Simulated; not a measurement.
**ZrC5H5ClF (quartet): relaxing a cheap start**

Where does this start of ZrC5H5ClF (quartet) end when it is relaxed?

The runs use an electronic-structure code, Gaussian basis; UKS PBE0/def2-SVP.

50 further runs of the same task are left out: 4 that didn't finish, 46 set aside as unsound or not needed.

### 1 The starting structure

13 atoms, charge 0, spin multiplicity 4.

Atoms are counted from 1 here; the program's logs count them from 0.

Bond lengths: F1–Zr2 1.860 Å, Zr2–Cl3 2.282 Å, Zr2–C4 2.435 Å, Zr2–C5 2.440 Å, Zr2–C6 2.437 Å, Zr2–C7 2.439 Å, Zr2–C8 2.443 Å, C4–C5 1.419 Å, C4–C8 1.419 Å, C4–H9 1.086 Å, C5–C6 1.418 Å, C5–H10 1.085 Å, C6–C7 1.420 Å, C6–H11 1.085 Å, C7–C8 1.417 Å, C7–H12 1.085 Å, C8–H13 1.085 Å. Angles: F1–Zr2–Cl3 101.7°, F1–Zr2–C4 94.2°, F1–Zr2–C5 127.3°, F1–Zr2–C6 141.8°, F1–Zr2–C7 111.4°, F1–Zr2–C8 85.8°, Cl3–Zr2–C4 102.8°, Cl3–Zr2–C5 87.8°, Cl3–Zr2–C6 107.8°, Cl3–Zr2–C7 141.1°, Cl3–Zr2–C8 136.6°, C4–Zr2–C5 33.9°, C4–Zr2–C6 56.2°, C4–Zr2–C7 56.2°, C4–Zr2–C8 33.8°, C5–Zr2–C6 33.8°, C5–Zr2–C7 56.1°, C5–Zr2–C8 56.1° and more.

Geometry (Å):

```xyz
13
C5H5ClFZr
F    -2.6268   -0.7469    0.0269
Zr   -1.2495    0.4651    0.3312
Cl   -1.9796    2.2930   -0.8228
C     0.2739   -0.5938   -1.2464
C     0.8542    0.6516   -0.8901
C     1.1786    0.6059    0.4898
C     0.8074   -0.6721    0.9848
C     0.2536   -1.4139   -0.0883
H     0.0335   -0.9160   -2.2548
H     1.1231    1.4457   -1.5794
H     1.7416    1.3560    1.0359
H     1.0201   -1.0537    1.9785
H    -0.0263   -2.4618   -0.0582
```

The start is a generated structure. Sticks and bond lists go by distance. No spin-orbit coupling is included. Elements past krypton take def2 core potentials.

### 2 Relaxation

File in.yaml:

```yaml
crystal:
  periodic: [false, false, false]
  atoms:
    - {symbol: F, position_ang: [-2.626840, -0.746900, 0.026900]}
    - {symbol: Zr, position_ang: [-1.249460, 0.465130, 0.331240]}
    - {symbol: Cl, position_ang: [-1.979630, 2.293000, -0.822810]}
    - {symbol: C, position_ang: [0.273900, -0.593750, -1.246430]}
    - {symbol: C, position_ang: [0.854240, 0.651630, -0.890050]}
    - {symbol: C, position_ang: [1.178560, 0.605920, 0.489790]}
    - {symbol: C, position_ang: [0.807400, -0.672110, 0.984800]}
    - {symbol: C, position_ang: [0.253650, -1.413910, -0.088260]}
    - {symbol: H, position_ang: [0.033450, -0.916000, -2.254780]}
    - {symbol: H, position_ang: [1.123070, 1.445680, -1.579360]}
    - {symbol: H, position_ang: [1.741590, 1.356050, 1.035900]}
    - {symbol: H, position_ang: [1.020090, -1.053660, 1.978500]}
    - {symbol: H, position_ang: [-0.026330, -2.461770, -0.058220]}
basis:
  gaussian: {orbitals: def2-SVP}
magnetization: {spin_polarized: true, initial_magnetization: 3}
hamiltonian: {xc: pbe0}
relax: {f_tol: 0.01, max_steps: 150}
```

Command:

```bash
dft run in.yaml --threads 2 --pin off --events-out ev --progress --plain --max-ram 34560MiB --backend cuda --devices 0, --max-vram 37GiB
```

The log of the run:

```text
Functional definition: PBE0
  name "PBE0"
  cite "Adamo & Barone, J. Chem. Phys. 110, 6158 (1999) doi:10.1063/1.478522"
  cite "Perdew, Burke & Ernzerhof, Phys. Rev. Lett. 77, 3865 (1996) doi:10.1103/PhysRevLett.77.3865"
  parent pbe
  parameter a = 0.25
  parameter kappa = 0.804
  parameter beta = 0.06672455060314922
  exchange = (1 - a)*pbe_x(kappa = kappa, mu = beta*pi^2/3) + a*exact_x
  correlation = pbe_c(beta = beta)
1763 factors; integrals over basis functions are off by at most 3.7e-4 eV
mean field evaluation 1: about -21740.2149 eV, gradient 6.1e1 eV
mean field evaluation 2: about -21427.1514 eV, gradient 2.5e2 eV
mean field evaluation 4: about -21759.6167 eV, gradient 2.5e1 eV
mean field evaluation 8: about -21763.2570 eV, gradient 4.9e-1 eV
mean field evaluation 16: about -21763.3389 eV, gradient 1.3e-2 eV
mean field evaluation 32: about -21763.3389 eV, gradient 1.8e-4 eV
mean field -21763.33891388 eV, -799.7879533643 hartree, gradient 9.9e-6 eV, S^2 3.768894; 6 other end points of the search recorded, 0 dependent functions left out
the calculation of the forces begins
reference -21763.33897810 eV, -799.7879557242 hartree; 38, 35 occupied and 120, 123 virtual orbitals, 1763 factors
relax step   1: F+E_penalty+E_count = -21763.33891388 eV  Δ(F+E_penalty+E_count) = +0.000e0 eV  max|allowed force component| = 3.302e0 eV/Å  Δτ_max = 0.0000 Å  (116 SCF iters, accepted)
these checks for a lower state are left out or cut short: starts, cluster_reference, orbital_swaps, neighbouring_geometries, increment
1763 factors; integrals over basis functions are off by at most 4.1e-4 eV
mean field evaluation 64: about -21764.1137 eV, gradient 1.6e-5 eV
mean field -21764.11366007 eV, -799.8164247613 hartree, gradient 1.7e-5 eV, S^2 3.768704; 0 other end points of the search recorded, 0 dependent functions left out
the calculation of the forces begins
reference -21764.11372404 eV, -799.8164271122 hartree; 38, 35 occupied and 120, 123 virtual orbitals, 1763 factors
relax step   2: F+E_penalty+E_count = -21764.11366007 eV  Δ(F+E_penalty+E_count) = -7.747e-1 eV  max|allowed force component| = 1.126e0 eV/Å  Δτ_max = 0.1927 Å  (53 SCF iters, accepted)
these checks for a lower state are left out or cut short: starts, cluster_reference, orbital_swaps, neighbouring_geometries, increment
1763 factors; integrals over basis functions are off by at most 4.2e-4 eV
mean field -21764.27119096 eV, -799.8222139150 hartree, gradient 4.1e-5 eV, S^2 3.769577; 0 other end points of the search recorded, 0 dependent functions left out
the calculation of the forces begins
reference -21764.27125456 eV, -799.8222162523 hartree; 38, 35 occupied and 120, 123 virtual orbitals, 1763 factors
relax step   3: F+E_penalty+E_count = -21764.27119096 eV  Δ(F+E_penalty+E_count) = -1.575e-1 eV  max|allowed force component| = 4.341e-1 eV/Å  Δτ_max = 0.1958 Å  (48 SCF iters, accepted)
[... from here on, the SCF cycles and remarks between the steps are left out ...]
relax step   4: F+E_penalty+E_count = -21764.37371599 eV  Δ(F+E_penalty+E_count) = -1.025e-1 eV  max|allowed force component| = 2.584e-1 eV/Å  Δτ_max = 0.1950 Å  (46 SCF iters, accepted)
relax step   5: F+E_penalty+E_count = -21764.43416935 eV  Δ(F+E_penalty+E_count) = -6.045e-2 eV  max|allowed force component| = 2.839e-1 eV/Å  Δτ_max = 0.1945 Å  (46 SCF iters, accepted)
relax step   6: F+E_penalty+E_count = -21764.45625463 eV  Δ(F+E_penalty+E_count) = -2.209e-2 eV  max|allowed force component| = 2.950e-1 eV/Å  Δτ_max = 0.1361 Å  (46 SCF iters, accepted)
relax step   7: F+E_penalty+E_count = -21764.47561411 eV  Δ(F+E_penalty+E_count) = -1.936e-2 eV  max|allowed force component| = 4.281e-1 eV/Å  Δτ_max = 0.1665 Å  (45 SCF iters, accepted)
relax step   8: F+E_penalty+E_count = -21764.49919329 eV  Δ(F+E_penalty+E_count) = -2.358e-2 eV  max|allowed force component| = 4.792e-1 eV/Å  Δτ_max = 0.1909 Å  (47 SCF iters, accepted)
relax step   9: F+E_penalty+E_count = -21764.51901393 eV  Δ(F+E_penalty+E_count) = -1.982e-2 eV  max|allowed force component| = 3.941e-1 eV/Å  Δτ_max = 0.1926 Å  (43 SCF iters, accepted)
relax step  10: F+E_penalty+E_count = -21764.52743539 eV  Δ(F+E_penalty+E_count) = -8.421e-3 eV  max|allowed force component| = 2.281e-1 eV/Å  Δτ_max = 0.1584 Å  (46 SCF iters, accepted)
relax step  11: F+E_penalty+E_count = -21764.53591642 eV  Δ(F+E_penalty+E_count) = -8.481e-3 eV  max|allowed force component| = 1.213e-1 eV/Å  Δτ_max = 0.0328 Å  (46 SCF iters, accepted)
relax step  12: F+E_penalty+E_count = -21764.53812848 eV  Δ(F+E_penalty+E_count) = -2.212e-3 eV  max|allowed force component| = 6.858e-2 eV/Å  Δτ_max = 0.0348 Å  (48 SCF iters, accepted)
relax step  13: F+E_penalty+E_count = -21764.54049677 eV  Δ(F+E_penalty+E_count) = -2.368e-3 eV  max|allowed force component| = 9.413e-2 eV/Å  Δτ_max = 0.0592 Å  (47 SCF iters, accepted)
relax step  14: F+E_penalty+E_count = -21764.54299956 eV  Δ(F+E_penalty+E_count) = -2.503e-3 eV  max|allowed force component| = 1.456e-1 eV/Å  Δτ_max = 0.0955 Å  (50 SCF iters, accepted)
relax step  15: F+E_penalty+E_count = -21764.54615161 eV  Δ(F+E_penalty+E_count) = -3.152e-3 eV  max|allowed force component| = 1.075e-1 eV/Å  Δτ_max = 0.0686 Å  (47 SCF iters, accepted)
relax step  16: F+E_penalty+E_count = -21764.54848284 eV  Δ(F+E_penalty+E_count) = -2.331e-3 eV  max|allowed force component| = 2.070e-1 eV/Å  Δτ_max = 0.0863 Å  (47 SCF iters, accepted)
relax step  17: F+E_penalty+E_count = -21764.54910461 eV  Δ(F+E_penalty+E_count) = -6.218e-4 eV  max|allowed force component| = 1.223e-1 eV/Å  Δτ_max = 0.0213 Å  (51 SCF iters, accepted)
relax step  18: F+E_penalty+E_count = -21764.54984212 eV  Δ(F+E_penalty+E_count) = -7.375e-4 eV  max|allowed force component| = 8.627e-2 eV/Å  Δτ_max = 0.0331 Å  (47 SCF iters, accepted)
relax step  19: F+E_penalty+E_count = -21764.54974027 eV  Δ(F+E_penalty+E_count) = +1.019e-4 eV  max|allowed force component| = 8.938e-2 eV/Å  Δτ_max = 0.0200 Å  (51 SCF iters, rejected (line search))
relax step  20: F+E_penalty+E_count = -21764.55033573 eV  Δ(F+E_penalty+E_count) = -4.936e-4 eV  max|allowed force component| = 1.501e-2 eV/Å  Δτ_max = 0.0087 Å  (42 SCF iters, accepted)
relax step  21: F+E_penalty+E_count = -21764.55036906 eV  Δ(F+E_penalty+E_count) = -3.333e-5 eV  max|allowed force component| = 1.348e-2 eV/Å  Δτ_max = 0.0106 Å  (41 SCF iters, accepted)
these checks for a lower state are left out or cut short: starts, cluster_reference, orbital_swaps, neighbouring_geometries, increment
1763 factors; integrals over basis functions are off by at most 4.0e-4 eV
mean field -21764.55038864 eV, -799.8324742404 hartree, gradient 1.1e-5 eV, S^2 3.760351; 0 other end points of the search recorded, 0 dependent functions left out
the calculation of the forces begins
reference -21764.55045113 eV, -799.8324765369 hartree; 38, 35 occupied and 120, 123 virtual orbitals, 1763 factors
relax step  22: F+E_penalty+E_count = -21764.55038864 eV  Δ(F+E_penalty+E_count) = -1.958e-5 eV  max|allowed force component| = 9.890e-3 eV/Å  Δτ_max = 0.0036 Å  (40 SCF iters, accepted)
1763 factors; integrals over basis functions are off by at most 4.0e-4 eV
mean field evaluation 224: about -21764.5504 eV, gradient 3.6e-2 eV
mean field -21764.55038864 eV, -799.8324742404 hartree, gradient 1.1e-5 eV, S^2 3.760351; 3 other end points of the search recorded, 0 dependent functions left out
the calculation of the forces begins
reference -21764.55045113 eV, -799.8324765369 hartree; 38, 35 occupied and 120, 123 virtual orbitals, 1763 factors
Total energy: -21764.55045113 eV, -799.8324765369 hartree
Atom 0 at    -3.070989    -0.409081     0.996897 Å, force    -0.003511    -0.001753     0.002662 eV/Å
Atom 1 at    -1.399857     0.099616     0.172739 Å, force     0.004042     0.000845    -0.005596 eV/Å
Atom 2 at    -1.555619     2.185140    -1.118069 Å, force     0.000278    -0.000749     0.000897 eV/Å
Atom 3 at     0.425370    -0.593787    -1.374311 Å, force    -0.001577    -0.000036     0.000575 eV/Å
Atom 4 at     0.903302     0.678035    -0.889541 Å, force     0.004347     0.001807     0.007079 eV/Å
Atom 5 at     0.999709     0.649113     0.551179 Å, force    -0.001693     0.006167    -0.009890 eV/Å
Atom 6 at     0.739269    -0.674181     0.950738 Å, force    -0.000371    -0.007547    -0.002021 eV/Å
Atom 7 at     0.378779    -1.460351    -0.266665 Å, force    -0.003648    -0.000315     0.005127 eV/Å
Atom 8 at     0.297247    -0.863311    -2.420397 Å, force     0.000155     0.000418    -0.000683 eV/Å
Atom 9 at     1.193791     1.519022    -1.518784 Å, force    -0.000540     0.000910    -0.001814 eV/Å
Atom 10 at     1.369759     1.459983     1.174759 Å, force     0.001234     0.000034     0.002817 eV/Å
Atom 11 at     0.894439    -1.091035     1.946182 Å, force     0.000639     0.000858     0.001016 eV/Å
Atom 12 at     0.228491    -2.539853    -0.297508 Å, force     0.000643    -0.000639    -0.000168 eV/Å
Dipole moment:     1.010407    -0.464139    -0.003774 e Å
```

Wall time 97 s (1 × NVIDIA H100 80GB HBM3 with 2 threads of AMD EPYC 7R13 (Zen 3), shared host); peak host memory 10 GiB.

Step by step:

```csv
step,energy from step 1 (eV),largest force component (eV/Å)
1,0.0000,3.3019
2,-0.7747,1.1264
3,-0.9323,0.4341
4,-1.0348,0.2584
5,-1.0953,0.2839
6,-1.1173,0.2950
7,-1.1367,0.4281
8,-1.1603,0.4792
9,-1.1801,0.3941
10,-1.1885,0.2281
11,-1.1970,0.1213
12,-1.1992,0.0686
13,-1.2016,0.0941
14,-1.2041,0.1456
15,-1.2072,0.1075
16,-1.2096,0.2070
17,-1.2102,0.1223
18,-1.2109,0.0863
19,-1.2108,0.0894
20,-1.2114,0.0150
21,-1.2115,0.0135
22,-1.2115,0.0099
```

Close pairs (by a distance rule), those that changed most:

```csv
bond,before (Å),after (Å),change (Å)
Zr2–Cl3,2.282,2.458,+0.176
Zr2–C5,2.440,2.601,+0.162
C7–C8,1.417,1.493,+0.076
F1–Zr2,1.860,1.932,+0.072
Zr2–C4,2.435,2.491,+0.056
Zr2–C6,2.437,2.491,+0.053
Zr2–C8,2.443,2.406,-0.036
Zr2–C7,2.439,2.404,-0.035
```

Mulliken charges at the end point, from the report:

F1 -0.37; Zr2 0.64; Cl3 -0.28; C4 -0.10; C5 0.02; C6 -0.10; C7 -0.11; C8 -0.11; H9 0.08; H10 0.09; H11 0.08; H12 0.08; H13 0.08

At the end: Bond lengths: F1–Zr2 1.932 Å, Zr2–Cl3 2.458 Å, Zr2–C4 2.491 Å, Zr2–C5 2.601 Å, Zr2–C6 2.491 Å, Zr2–C7 2.404 Å, Zr2–C8 2.406 Å, C4–C5 1.443 Å, C4–C8 1.407 Å, C4–H9 1.088 Å, C5–C6 1.444 Å, C5–H10 1.090 Å, C6–C7 1.407 Å, C6–H11 1.088 Å, C7–C8 1.493 Å, C7–H12 1.090 Å, C8–H13 1.090 Å. Angles: F1–Zr2–Cl3 113.1°, F1–Zr2–C4 145.7°, F1–Zr2–C5 177.2°, F1–Zr2–C6 145.8°, F1–Zr2–C7 123.2°, F1–Zr2–C8 123.1°, Cl3–Zr2–C4 87.5°, Cl3–Zr2–C5 69.7°, Cl3–Zr2–C6 87.3°, Cl3–Zr2–C7 120.0°, Cl3–Zr2–C8 120.1°, C4–Zr2–C5 32.8°, C4–Zr2–C6 56.6°, C4–Zr2–C7 57.3°, C4–Zr2–C8 33.3°, C5–Zr2–C6 32.9°, C5–Zr2–C7 54.3°, C5–Zr2–C8 54.2° and more.

### 3 Results

| quantity | value |
| --- | --- |
| steps | 22 |
| energy gained | 1.211 eV |
| shift from the start (rms) | 0.417 Å |
| total energy | -21764.5505 eV |
| dipole moment | 5.34 D |
| ⟨S²⟩ | 3.760 |

**Reading.** The bonds of the start are those of the end. Zr2–Cl3 went from 2.282 to 2.458 Å. No vibrations were run, so this is a stationary point, not a proven minimum, and this spin need not be the ground state's.
